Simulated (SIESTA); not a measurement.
MnCo in SIESTA: the effect of basis

Crystal: MnCo.

```
Co Mn
1.0
     2.85360    0.00000    0.00000
     0.00000    2.85360    0.00000
     0.00000    0.00000    2.85360
Co Mn
1 1
Direct
  0.50000 0.50000 0.50000
  0.00000 0.00000 0.00000
```

The cell comes from a database or a generator and needn't be the stable form of this composition.

Alike in all runs:

| Property | Result |
| --- | --- |
| Program | SIESTA 5.4.2 |
| Task | band structure |
| Functional | PBEsol |
| Potentials or basis | PseudoDojo 0.4 standard (PBEsol files) |
| Grid cutoff | 800 Ry |
| Energy shift | 0.003 Ry |
| k mesh | 9 × 9 × 9 |
| Occupations | fermi-dirac, width 0.05 eV |
| Spin | collinear spin, ferromagnetic start |
| Starting moments | [2.0, 4.0] μB |

```tsv
basis	pressure (GPa)	moment (μB)
SZ	4.0	4.15
SZP	?	?
DZ	-21.2	4.20
DZP	-10.4	4.02
TZP	-10.4	4.02
TZDP	-9.4	4.02
```

Q: What does the run with basis SZP give?

A: Pressure -4.3 GPa; moment 3.99 μB.

Caveats: short orbitals over semicore shells can move pressures by several GPa; the basis of atomic orbitals isn't converged, which shifts pressures, moduli and gaps; the basis has no polarisation orbitals (some runs).

Run times: 6 timed runs behind this (PBEsol band structure; inputs of 2 atoms) took 46 s to 6.4 min of wall time each (median 2.5 min), on one thread of Intel Xeon Platinum 8259CL (Skylake/Cascade Lake). Launch command of the longest: `siesta MnCo.fdf > MnCo.out 2>&1`. The hosts were shared with other jobs, which can slow a run.
